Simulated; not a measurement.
# The first electron to leave Br

Aim: remove one electron from each of the outer sub-shells of Br ([Ar] 3d10 4s2 4p5) in turn, let the ion relax, and find the cheapest removal. The parent's configuration is the lowest that an earlier search found at this level.

Program: a radial shooting solver on a logarithmic mesh, Libxc functionals. Level of theory: scalar-relativistic Kohn-Sham, PBEsol, spin-polarised, spherical densities, finite nucleus; open shells are filled with parallel spins first. These are calculated values, not measurements, unless marked.

1 further run of the same task is left out (set aside as unsound or not needed).

**1. What is computed**

| Quantity | Value |
| --- | --- |
| element | bromine (Z = 35) |
| charge | 0 |
| electrons | 35 |
| configuration | [Ar] 3d10 4s2 4p5 |
| nuclear rms radius | 4.1629 fm |

The outer shells:

Br
```
[Ar] core
3d [↑↓][↑↓][↑↓][↑↓][↑↓]
4s [↑↓]
4p [↑↓][↑↓][↑ ]
```

**2. The parent, Br**

The run's settings:

```text
Z 35
configuration [Ar] 3d10 4s2 4p5
relativity scalar-relativistic
functional pbe_sol,pbe_sol
spin polarised
nucleus finite rms 4.1629 fm
c 137.035999084
```

**3. Remove 4p: [Ar] 3d10 4s2 4p4**

Settings, as their differences from step 2:

```diff
@@ -1,3 +1,3 @@
 Z 35
-configuration [Ar] 3d10 4s2 4p5
+configuration [Ar] 3d10 4s2 4p4
 relativity scalar-relativistic
```

**4. Remove 4s: [Ar] 3d10 4s1 4p5**

Settings, as their differences from step 3:

```diff
@@ -1,3 +1,3 @@
 Z 35
-configuration [Ar] 3d10 4s2 4p4
+configuration [Ar] 3d10 4s1 4p5
 relativity scalar-relativistic
```

**5. Remove 3d: [Ar] 3d9 4s2 4p5**

Settings, as their differences from step 4:

```diff
@@ -1,3 +1,3 @@
 Z 35
-configuration [Ar] 3d10 4s1 4p5
+configuration [Ar] 3d9 4s2 4p5
 relativity scalar-relativistic
```

**6. Remove 3p: [Ne] 3s2 3p5 3d10 4s2 4p5**

Settings, as their differences from step 5:

```diff
@@ -1,3 +1,3 @@
 Z 35
-configuration [Ar] 3d9 4s2 4p5
+configuration [Ne] 3s2 3p5 3d10 4s2 4p5
 relativity scalar-relativistic
```

**Question.** What will these runs give? Wanted: for each run, case; final configuration; Δ-SCF; −ε of the level emptied.

The runs gave:

| case | final configuration | Δ-SCF (eV) | −ε of the level emptied (eV) |
| --- | --- | --- | --- |
| remove 4p | [Ar] 3d10 4s2 4p4 | 11.864 | 7.458 |
| remove 4s | [Ar] 3d10 4s1 4p5 | 24.801 | 19.716 |
| remove 3d | [Ar] 3d9 4s2 4p5 | 77.931 | 66.628 |
| remove 3p | [Ne] 3s2 3p5 3d10 4s2 4p5 | 184.68 | 173.19 |

What this shows: Removal from 4p costs least (11.864 eV), ahead of 4s (24.801 eV). 4p is also the highest occupied level of the parent. NIST lists 11.814 eV (measured), between the same two configurations. Open shells are spherical and high-spin; term and fine-structure splittings are not resolved.

**Sources of the measured values.**

From NIST: ionisation energy of Br 11.8138 eV.

Time and hardware: 5 timed runs behind this needed 0.11 to 2.6 s of wall time each (median 0.13 s), on one thread (processor not recorded).
